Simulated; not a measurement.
# C2H6AlClO: one molecule under many settings, part 2 of 2

Gaussian basis; the settings change from run to run.

## (7) wPBEh/def2-mTZVP

Options: charge +1, multiplicity 2, atoms shaken by 0.03 Å.

Contents of in.yaml:

```yaml
crystal:
  periodic: [false, false, false]
  atoms:
    - {symbol: C, position_ang: [-0.716599, -0.167732, -1.511459]}
    - {symbol: C, position_ang: [-0.077562, -0.780077, -0.252771]}
    - {symbol: Al, position_ang: [0.458270, 0.556735, 1.069489]}
    - {symbol: O, position_ang: [1.188964, 0.075961, 2.509689]}
    - {symbol: Cl, position_ang: [0.150673, 2.605269, 0.794489]}
    - {symbol: H, position_ang: [-0.004452, 0.472573, -2.053023]}
    - {symbol: H, position_ang: [-1.584757, 0.410237, -1.280038]}
    - {symbol: H, position_ang: [-1.056564, -1.008636, -2.160039]}
    - {symbol: H, position_ang: [0.775263, -1.400975, -0.469301]}
    - {symbol: H, position_ang: [-0.778168, -1.426717, 0.260763]}
    - {symbol: H, position_ang: [1.493064, 0.686243, 3.183207]}
basis:
  gaussian: {orbitals: def2-mTZVP}
total_charge: 1
magnetization: {spin_polarized: true, initial_magnetization: 1}
hamiltonian: {xc: {name: wPBEh}}
output: {forces: true}
```

Launch:

```bash
$ dft run in.yaml --threads 4 --pin off --events-out ev --progress --plain --max-ram 10444MiB
```

The program printed (excerpt; [...] marks lines left out):

```text
Functional definition: wPBEh
  name "wPBEh"
  cite "Heyd, Scuseria & Ernzerhof, J. Chem. Phys. 118, 8207 (2003) doi:10.1063/1.1564060"
  cite "Krukau, Vydrov, Izmaylov & Scuseria, J. Chem. Phys. 125, 224106 (2006) doi:10.1063/1.2404663"
  cite "Heyd & Scuseria, J. Chem. Phys. 120, 7274 (2004) doi:10.1063/1.1668634"
  cite "Ernzerhof & Perdew, J. Chem. Phys. 109, 3313 (1998) doi:10.1063/1.476928"
  cite "Perdew, Burke & Ernzerhof, Phys. Rev. Lett. 77, 3865 (1996) doi:10.1103/PhysRevLett.77.3865"
  parent pbe
[...]
1158 factors; integrals over basis functions are off by at most 1.1e-3 eV
135 factors; integrals over basis functions are off by at most 4.2e-7 eV
[...]
mean field -23322.92213938 eV, -857.1015797779 hartree, gradient 1.2e-5 eV, S^2 0.755347; 6 other end points of the search recorded, 0 dependent functions left out
[...]
Atom 1 at    -0.077562    -0.780077    -0.252771 Å, force    -1.989740    -1.320525    -3.602741 eV/Å
Atom 2 at     0.458270     0.556735     1.069489 Å, force     0.922701     1.561299     2.175741 eV/Å
Atom 3 at     1.188964     0.075961     2.509689 Å, force    -0.379088    -0.612923    -0.846808 eV/Å
Atom 4 at     0.150673     2.605269     0.794489 Å, force    -0.144498    -0.374143    -0.369904 eV/Å
Atom 5 at    -0.004452     0.472573    -2.053023 Å, force    -0.279357    -0.452979    -0.189776 eV/Å
Atom 6 at    -1.584757     0.410237    -1.280038 Å, force    -0.784493     0.304228     0.063084 eV/Å
Atom 7 at    -1.056564    -1.008636    -2.160039 Å, force     0.254626    -0.031669     0.128636 eV/Å
Atom 8 at     0.775263    -1.400975    -0.469301 Å, force     1.191727     0.210153     0.181965 eV/Å
Atom 9 at    -0.778168    -1.426717     0.260763 Å, force    -0.445871     0.192132     1.038652 eV/Å
Atom 10 at     1.493064     0.686243     3.183207 Å, force     0.087120     0.221613     0.177150 eV/Å
Dipole moment:    -0.207778    -0.764599    -0.543893 e Å
```

Run time: 7 s. Hardware: 4 threads of Arm Neoverse V2, shared host; peak memory 0.57 GiB.

Largest force 4.322 eV/Å, ⟨S²⟩ 0.755.

## (8) wB97/STO-3G

Options: a grid of angular degree 47, high accuracy.

Contents of in.yaml:

```yaml
crystal:
  periodic: [false, false, false]
  atoms:
    - {symbol: C, position_ang: [-0.715811, -0.198289, -1.511895]}
    - {symbol: C, position_ang: [-0.078889, -0.757513, -0.240853]}
    - {symbol: Al, position_ang: [0.497307, 0.549627, 1.073168]}
    - {symbol: O, position_ang: [1.222561, 0.046449, 2.513844]}
    - {symbol: Cl, position_ang: [0.243281, 2.616258, 0.754337]}
    - {symbol: H, position_ang: [-0.030703, 0.459000, -2.052567]}
    - {symbol: H, position_ang: [-1.608167, 0.392322, -1.291461]}
    - {symbol: H, position_ang: [-1.013083, -0.996368, -2.198053]}
    - {symbol: H, position_ang: [0.794088, -1.375261, -0.485252]}
    - {symbol: H, position_ang: [-0.768184, -1.442889, 0.267697]}
    - {symbol: H, position_ang: [1.523102, 0.649763, 3.191637]}
basis:
  gaussian: {orbitals: STO-3G, final_grid: {core_spheres: 20, valence_spheres: 16, degree: 47}}
hamiltonian: {xc: {name: wB97}}
accuracy: high
output: {forces: true}
```

The command is unchanged.

The program printed (excerpt; [...] marks lines left out):

```text
Functional definition: wB97
  name "wB97"
  cite "Chai & Head-Gordon, J. Chem. Phys. 128, 084106 (2008) doi:10.1063/1.2834918"
  cite "Becke, J. Chem. Phys. 107, 8554 (1997) doi:10.1063/1.475007"
[...]
  # The coefficients of nought are those of the uniform gas.
[...]
      + integral(e_c_pw_opposite_spin*poly(b97_u_opposite, 1, cos1, cos2, cos3, cos4))
802 factors; integrals over basis functions are off by at most 1.4e-8 eV
360 factors; integrals over basis functions are off by at most 1.0e-9 eV
[...]
mean field -23071.89103072 eV, -847.8763566896 hartree, gradient 4.7e-8 eV, S^2 0.000000; 0 other end points of the search recorded, 0 dependent functions left out
[...]
reference -23071.89102998 eV, -847.8763566624 hartree; 28, 28 occupied and 11, 11 virtual orbitals, 802 factors
Total energy: -23071.89102998 eV, -847.8763566624 hartree
[...]
Atom 1 at    -0.078889    -0.757513    -0.240853 Å, force     0.694428     0.430469     1.484218 eV/Å
Atom 2 at     0.497307     0.549627     1.073168 Å, force     0.295275    -0.131625     0.586886 eV/Å
Atom 3 at     1.222561     0.046449     2.513844 Å, force    -1.362301    -2.378707    -3.035771 eV/Å
Atom 4 at     0.243281     2.616258     0.754337 Å, force     0.065369    -0.457149     0.090476 eV/Å
Atom 5 at    -0.030703     0.459000    -2.052567 Å, force     0.225361     0.127424    -0.109786 eV/Å
Atom 6 at    -1.608167     0.392322    -1.291461 Å, force    -0.234699     0.108039     0.112004 eV/Å
Atom 7 at    -1.013083    -0.996368    -2.198053 Å, force    -0.058658    -0.192053    -0.138403 eV/Å
Atom 8 at     0.794088    -1.375261    -0.485252 Å, force     0.041062    -0.020495    -0.232250 eV/Å
Atom 9 at    -0.768184    -1.442889     0.267697 Å, force    -0.205338    -0.031554    -0.114633 eV/Å
Atom 10 at     1.523102     0.649763     3.191637 Å, force     0.687736     2.432410     1.655757 eV/Å
Dipole moment:     0.123005    -0.448160     0.209859 e Å
```

Run time: 1.4 s. Hardware: 4 threads of Arm Neoverse V2, shared host.

Largest force 4.090 eV/Å, dipole 2.45 D.

## (9) B2GP-PLYP/aug-cc-pVTZ

Set apart from the defaults: unrestricted orbitals, a point charge of 0.50 e beside it, high accuracy.

Edit in.yaml of step 8 so:

```diff
@@ -15,4 +15,5 @@
 basis:
-  gaussian: {orbitals: STO-3G, final_grid: {core_spheres: 20, valence_spheres: 16, degree: 47}}
-hamiltonian: {xc: {name: wB97}}
+  gaussian: {orbitals: aug-cc-pVTZ, point_charges: [{charge: 0.50, position_ang: [4.115, 0.200, -0.570]}]}
+magnetization: {spin_polarized: true, initial_magnetization: 0}
+hamiltonian: {xc: {name: B2GP-PLYP}}
 accuracy: high
```

Same command.

The program printed (excerpt; [...] marks lines left out):

```text
Functional definition: B2GP-PLYP
  name "B2GP-PLYP"
  cite "Karton, Tarnopolsky, Lamère, Schatz & Martin, J. Phys. Chem. A 112, 12868 (2008) doi:10.1021/jp801805p"
  cite "Becke, Phys. Rev. A 38, 3098 (1988) doi:10.1103/PhysRevA.38.3098"
  cite "Lee, Yang & Parr, Phys. Rev. B 37, 785 (1988) doi:10.1103/PhysRevB.37.785"
[...]
5673 factors; integrals over basis functions are off by at most 3.7e-9 eV
[...]
mean field -23322.10221939 eV, -857.0714482739 hartree, gradient 5.3e-8 eV, S^2 0.000000; 0 other end points of the search recorded, 0 dependent functions left out
13 core orbitals not correlated: weight in the atoms' cores, before any rotation towards them, 1.000 or more for the frozen orbitals, at most 0.000 for the correlated occupied ones
reference -23322.10224402 eV, -857.0714491791 hartree; 15, 15 occupied and 348, 348 virtual orbitals, 5673 factors
[...]
Atom 1 at    -0.078889    -0.757513    -0.240853 Å, force     0.160508    -0.202933     0.061416 eV/Å
Atom 2 at     0.497307     0.549627     1.073168 Å, force    -0.563691     0.095699     0.020952 eV/Å
Atom 3 at     1.222561     0.046449     2.513844 Å, force     0.332250    -0.021739     0.106306 eV/Å
Atom 4 at     0.243281     2.616258     0.754337 Å, force     0.098496     0.069178    -0.062672 eV/Å
Atom 5 at    -0.030703     0.459000    -2.052567 Å, force    -0.100932    -0.071526     0.056357 eV/Å
Atom 6 at    -1.608167     0.392322    -1.291461 Å, force     0.146039    -0.093455    -0.024608 eV/Å
Atom 7 at    -1.013083    -0.996368    -2.198053 Å, force     0.047599     0.126246     0.120892 eV/Å
Atom 8 at     0.794088    -1.375261    -0.485252 Å, force    -0.139866    -0.025303    -0.021397 eV/Å
Atom 9 at    -0.768184    -1.442889     0.267697 Å, force     0.134833     0.100337    -0.051563 eV/Å
Atom 10 at     1.523102     0.649763     3.191637 Å, force    -0.034513    -0.049836     0.065710 eV/Å
Dipole moment:    -0.176100    -0.143028     0.042117 e Å
```

Run time: 4.2 min. Hardware: 4 threads of Arm Neoverse V2, shared host; peak memory 5.4 GiB.

Largest force 0.572 eV/Å, dipole 1.11 D, ⟨S²⟩ 0.000.

## (10) revPBE/def2-mTZVPP

Set apart from the defaults: multiplicity 3, restricted open-shell orbitals, coordinates scaled by 0.92, D4 dispersion.

Contents of in.yaml:

```yaml
crystal:
  periodic: [false, false, false]
  atoms:
    - {symbol: C, position_ang: [-0.658547, -0.182426, -1.390943]}
    - {symbol: C, position_ang: [-0.072578, -0.696912, -0.221585]}
    - {symbol: Al, position_ang: [0.457522, 0.505657, 0.987315]}
    - {symbol: O, position_ang: [1.124756, 0.042733, 2.312736]}
    - {symbol: Cl, position_ang: [0.223819, 2.406958, 0.693990]}
    - {symbol: H, position_ang: [-0.028247, 0.422280, -1.888362]}
    - {symbol: H, position_ang: [-1.479514, 0.360936, -1.188144]}
    - {symbol: H, position_ang: [-0.932036, -0.916658, -2.022209]}
    - {symbol: H, position_ang: [0.730561, -1.265240, -0.446431]}
    - {symbol: H, position_ang: [-0.706729, -1.327457, 0.246281]}
    - {symbol: H, position_ang: [1.401254, 0.597782, 2.936306]}
basis:
  gaussian: {orbitals: def2-mTZVPP}
magnetization: {spin_polarized: false, initial_magnetization: 2}
hamiltonian: {xc: {name: revPBE}, dispersion: d4}
output: {forces: true}
```

Launched as before.

The program printed (excerpt; [...] marks lines left out):

```text
Functional definition: revPBE
  name "revPBE"
  cite "Zhang & Yang, Phys. Rev. Lett. 80, 890 (1998) doi:10.1103/PhysRevLett.80.890"
  cite "Perdew, Burke & Ernzerhof, Phys. Rev. Lett. 77, 3865 (1996) doi:10.1103/PhysRevLett.77.3865"
[...]
1360 factors; their error is unknown
[...]
mean field -23329.98964369 eV, -857.3613057708 hartree, gradient 2.2e-6 eV, S^2 2.000000; 21 other end points of the search recorded, 0 dependent functions left out
[...]
reference -23329.98970213 eV, -857.3613079181 hartree; 29, 27 occupied and 112, 114 virtual orbitals, 1360 factors
Total energy: -23330.69067293 eV, -857.3870681202 hartree
Atom 0 at    -0.658547    -0.182426    -1.390943 Å, force     0.483903     0.814587     1.075799 eV/Å
Atom 1 at    -0.072578    -0.696912    -0.221585 Å, force    -1.372765    -2.114329    -3.042782 eV/Å
Atom 2 at     0.457522     0.505657     0.987315 Å, force    -0.738059     1.067829    -1.394347 eV/Å
Atom 3 at     1.124756     0.042733     2.312736 Å, force     1.379910    -6.008404     2.249316 eV/Å
Atom 4 at     0.223819     2.406958     0.693990 Å, force    -0.731143     5.187352    -0.992316 eV/Å
Atom 5 at    -0.028247     0.422280    -1.888362 Å, force     2.616308     2.300010    -2.259970 eV/Å
Atom 6 at    -1.479514     0.360936    -1.188144 Å, force    -3.545278     2.037911     0.711551 eV/Å
Atom 7 at    -0.932036    -0.916658    -2.022209 Å, force    -1.143142    -3.292367    -2.659554 eV/Å
Atom 8 at     0.730561    -1.265240    -0.446431 Å, force     3.806101    -1.629008    -0.599703 eV/Å
Atom 9 at    -0.706729    -1.327457     0.246281 Å, force    -2.715612    -1.910876     2.544215 eV/Å
Atom 10 at     1.401254     0.597782     2.936306 Å, force     1.959778     3.547294     4.367791 eV/Å
Dipole moment:    -0.214298    -0.378200    -0.479102 e Å
```

Wall time 24 s (4 threads of Arm Neoverse V2, shared host).

Largest force 6.562 eV/Å, dipole 3.11 D.

## (11) All runs side by side

| level | charge | multiplicity | geometry | functions | energy (eV) | time |
| --- | --- | --- | --- | --- | --- | --- |
| B3LYP5/STO-3G | 0 | 1 | shaken | 39 | -23063.139 | 0.8 s |
| LC-wPBE/6-31++G** | 0 | 1 | relaxed | 139 | -23333.616 | 1.2 s |
| PBE0-DH/aug-cc-pVTZ | 0 | 1 | relaxed | 376 | -23331.969 | 2.5 min |
| B2PLYP/def2-SVPD | -1 | 2 | relaxed | 162 | -23321.880 | 19 s |
| wB97X-V/ANO-RCC-VTZP | 0 | 1 | relaxed | 242 | -23394.028 | 8.5 s |
| wPBEh/def2-mTZVP | 1 | 2 | shaken | 124 | -23322.922 | 7 s |
| wB97/STO-3G | 0 | 1 | relaxed | 39 | -23071.891 | 1.4 s |
| B2GP-PLYP/aug-cc-pVTZ | 0 | 1 | relaxed, point charge | 376 | -23331.948 | 4.2 min |
| revPBE/def2-mTZVPP | 0 | 3 | scaled | 141 | -23330.691 | 24 s |

## (12) Summary of results

The summary covers parts 1 to 2.

| quantity | value |
| --- | --- |
| runs | 9 |
| quickest | B3LYP5/STO-3G, 0.8 s |
| slowest | B2GP-PLYP/aug-cc-pVTZ, 4.2 min |
| spread of total energies, same state and geometry | 322.1 eV |
| dipole, same state and geometry | 0.81 to 2.45 D |

Run time spans a factor of 311, from B3LYP5/STO-3G to B2GP-PLYP/aug-cc-pVTZ. The jobs differ in tasks and options as well as level. The totals spread over 322 eV; they can't be compared across methods or bases. Some of these runs are scalar-relativistic and others not, which shifts the totals of all-electron atoms past neon by eV; core potentials, where a basis has them, take the core out of the total altogether. At the PBE0-D4/def2-TZVP geometry and in the same state, runs without warnings or point charges leave forces up to 4.09 eV/Å (wB97/STO-3G), against 12.3 eV/Å where the atoms were moved. At that geometry and state the dipole changes by 203 % between the lowest and highest value.
